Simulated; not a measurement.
# Ionising iodine step by step, I to I¹⁷⁺

Wanted: the ionisation ladder of iodine and its errors against NIST. Each value is a difference of total energies (Δ-SCF).

Method: scalar-relativistic Kohn-Sham, PBE, spin-unpolarised, spherical densities, point nucleus. Code: a radial shooting solver on a logarithmic mesh, Libxc functionals.

### 1 Starting point

```
element             : iodine (Z = 53)
charges             : 0 to 17
first configuration : [Kr] 4d10 5s2 5p5
last configuration  : [Kr]
```

The outer shells:

I
```
[Kr] core
4d [↑↓][↑↓][↑↓][↑↓][↑↓]
5s [↑↓]
5p [↑↓][↑↓][↑ ]
```

I¹⁷⁺
```
[Ar] core
3d [↑↓][↑↓][↑↓][↑↓][↑↓]
4s [↑↓]
4p [↑↓][↑↓][↑↓]
```

### 2 I, [Kr] 4d10 5s2 5p5

Input:

```text
Z 53
configuration [Kr] 4d10 5s2 5p5
relativity scalar-relativistic
functional pbe,pbe
spin unpolarised
nucleus point
c 137.035999084
```

### 3 I⁺, [Kr] 4d10 5s2 5p4

Input:

```text
Z 53
configuration [Kr] 4d10 5s2 5p4
relativity scalar-relativistic
functional pbe,pbe
spin unpolarised
nucleus point
c 137.035999084
```

### 4 I²⁺, [Kr] 4d10 5s2 5p3

Input:

```text
Z 53
configuration [Kr] 4d10 5s2 5p3
relativity scalar-relativistic
functional pbe,pbe
spin unpolarised
nucleus point
c 137.035999084
```

### 5 I³⁺, [Kr] 4d10 5s2 5p2

Input:

```text
Z 53
configuration [Kr] 4d10 5s2 5p2
relativity scalar-relativistic
functional pbe,pbe
spin unpolarised
nucleus point
c 137.035999084
```

### 6 I⁴⁺, [Kr] 4d10 5s2 5p1

Input:

```text
Z 53
configuration [Kr] 4d10 5s2 5p1
relativity scalar-relativistic
functional pbe,pbe
spin unpolarised
nucleus point
c 137.035999084
```

### 7 I⁵⁺, [Kr] 4d10 5s2

Input:

```text
Z 53
configuration [Kr] 4d10 5s2
relativity scalar-relativistic
functional pbe,pbe
spin unpolarised
nucleus point
c 137.035999084
```

### 8 I⁶⁺, [Kr] 4d10 5s1

Input:

```text
Z 53
configuration [Kr] 4d10 5s1
relativity scalar-relativistic
functional pbe,pbe
spin unpolarised
nucleus point
c 137.035999084
```

### 9 I⁷⁺, [Kr] 4d10

Input:

```text
Z 53
configuration [Kr] 4d10 5s0 5p0
relativity scalar-relativistic
functional pbe,pbe
spin unpolarised
nucleus point
c 137.035999084
```

### 10 I⁸⁺, [Kr] 4d9

Input:

```text
Z 53
configuration [Kr] 4d9 5s0 5p0
relativity scalar-relativistic
functional pbe,pbe
spin unpolarised
nucleus point
c 137.035999084
```

### 11 I⁹⁺, [Kr] 4d8

Input:

```text
Z 53
configuration [Kr] 4d8 5s0 5p0
relativity scalar-relativistic
functional pbe,pbe
spin unpolarised
nucleus point
c 137.035999084
```

### 12 I¹⁰⁺, [Kr] 4d7

Input:

```text
Z 53
configuration [Kr] 4d7 5s0 5p0
relativity scalar-relativistic
functional pbe,pbe
spin unpolarised
nucleus point
c 137.035999084
```

### 13 I¹¹⁺, [Kr] 4d6

Input:

```text
Z 53
configuration [Kr] 4d6
relativity scalar-relativistic
functional pbe,pbe
spin unpolarised
nucleus point
c 137.035999084
```

### 14 I¹²⁺, [Kr] 4d5

Input:

```text
Z 53
configuration [Kr] 4d5 5s0 5p0
relativity scalar-relativistic
functional pbe,pbe
spin unpolarised
nucleus point
c 137.035999084
```

### 15 I¹³⁺, [Kr] 4d4

Input:

```text
Z 53
configuration [Kr] 4d4
relativity scalar-relativistic
functional pbe,pbe
spin unpolarised
nucleus point
c 137.035999084
```

### 16 I¹⁴⁺, [Kr] 4d3

Input:

```text
Z 53
configuration [Kr] 4d3
relativity scalar-relativistic
functional pbe,pbe
spin unpolarised
nucleus point
c 137.035999084
```

### 17 I¹⁵⁺, [Kr] 4d2

Input:

```text
Z 53
configuration [Kr] 4d2
relativity scalar-relativistic
functional pbe,pbe
spin unpolarised
nucleus point
c 137.035999084
```

### 18 I¹⁶⁺, [Kr] 4d1

Input:

```text
Z 53
configuration [Kr] 4d1
relativity scalar-relativistic
functional pbe,pbe
spin unpolarised
nucleus point
c 137.035999084
```

### 19 I¹⁷⁺, [Kr]

Input:

```text
Z 53
configuration [Kr] 5s0 4d0
relativity scalar-relativistic
functional pbe,pbe
spin unpolarised
nucleus point
c 137.035999084
```

**Question.** What will these runs give? Wanted: for each run, species; configuration; Δ-SCF; −ε(HOMO); NIST; error.

As calculated:

```
species      configuration  Δ-SCF (eV)  −ε(HOMO) (eV)         NIST (eV)  error (%)
      I  [Kr] 4d10 5s2 5p5      11.131          7.086     10.451 (exp.)       +6.5
     I⁺  [Kr] 4d10 5s2 5p4      19.846         15.349     19.131 (exp.)       +3.7
    I²⁺  [Kr] 4d10 5s2 5p3      29.329         24.481      29.57 (exp.)       -0.8
    I³⁺  [Kr] 4d10 5s2 5p2      39.426         34.294      40.36 (exp.)       -2.3
    I⁴⁺  [Kr] 4d10 5s2 5p1      50.034         44.664      51.52 (exp.)       -2.9
    I⁵⁺      [Kr] 4d10 5s2      75.314         69.012  74.4 (semi-emp.)       +1.2
    I⁶⁺      [Kr] 4d10 5s1      88.238         81.720  87.6 (semi-emp.)       +0.7
    I⁷⁺          [Kr] 4d10      151.41         139.82      150.8 (exp.)       +0.4
    I⁸⁺           [Kr] 4d9      175.25         163.23      171 (theory)       +2.5
    I⁹⁺           [Kr] 4d8      199.92         187.50      197 (theory)       +1.5
   I¹⁰⁺           [Kr] 4d7      225.38         212.58      221 (theory)       +2.0
   I¹¹⁺           [Kr] 4d6      251.60         238.43      247 (theory)       +1.9
   I¹²⁺           [Kr] 4d5      278.56         265.03      279 (theory)       -0.2
   I¹³⁺           [Kr] 4d4      306.22         292.35      307 (theory)       -0.3
   I¹⁴⁺           [Kr] 4d3      334.57         320.37      335 (theory)       -0.1
   I¹⁵⁺           [Kr] 4d2      363.58         349.06      365 (theory)       -0.4
   I¹⁶⁺           [Kr] 4d1      393.23         378.39      393 (theory)       +0.1
```

What this shows: Reference values: NIST Atomic Spectra Database (exp. measured, semi-emp. semi-empirical, theory a theoretical value adopted there). Per unit of the charge left behind, the cost jumps most at I⁷⁺ ([Kr] 4d10): from 88.238 to 151.41 eV. There the highest level belongs to another shell. The Δ-SCF values miss the measured or semi-empirical entries by +0.8 % in the signed mean; the largest miss is +6.5 % (I). Minus the highest eigenvalue gives 64 to 96 % of the Δ-SCF value along the ladder. Spin polarisation and multiplet splitting are left out, so open shells lie too high by an amount that depends on their filling. Spin-orbit splitting is averaged out at the scalar-relativistic level.

**Sources of the measured values.**

NIST Atomic Spectra Database reports: ionisation energy of I 10.4512 eV; ionisation energy of I⁺ 19.1313 eV; ionisation energy of I²⁺ 29.57 ± 0.025 eV; ionisation energy of I³⁺ 40.357 ± 0.025 eV; ionisation energy of I⁴⁺ 51.52 ± 0.04 eV; ionisation energy of I⁷⁺ 150.81 ± 0.1 eV.

Timing: 18 timed runs behind this took 0.11 to 0.13 s of wall time each (median 0.12 s), on one thread (processor not recorded).
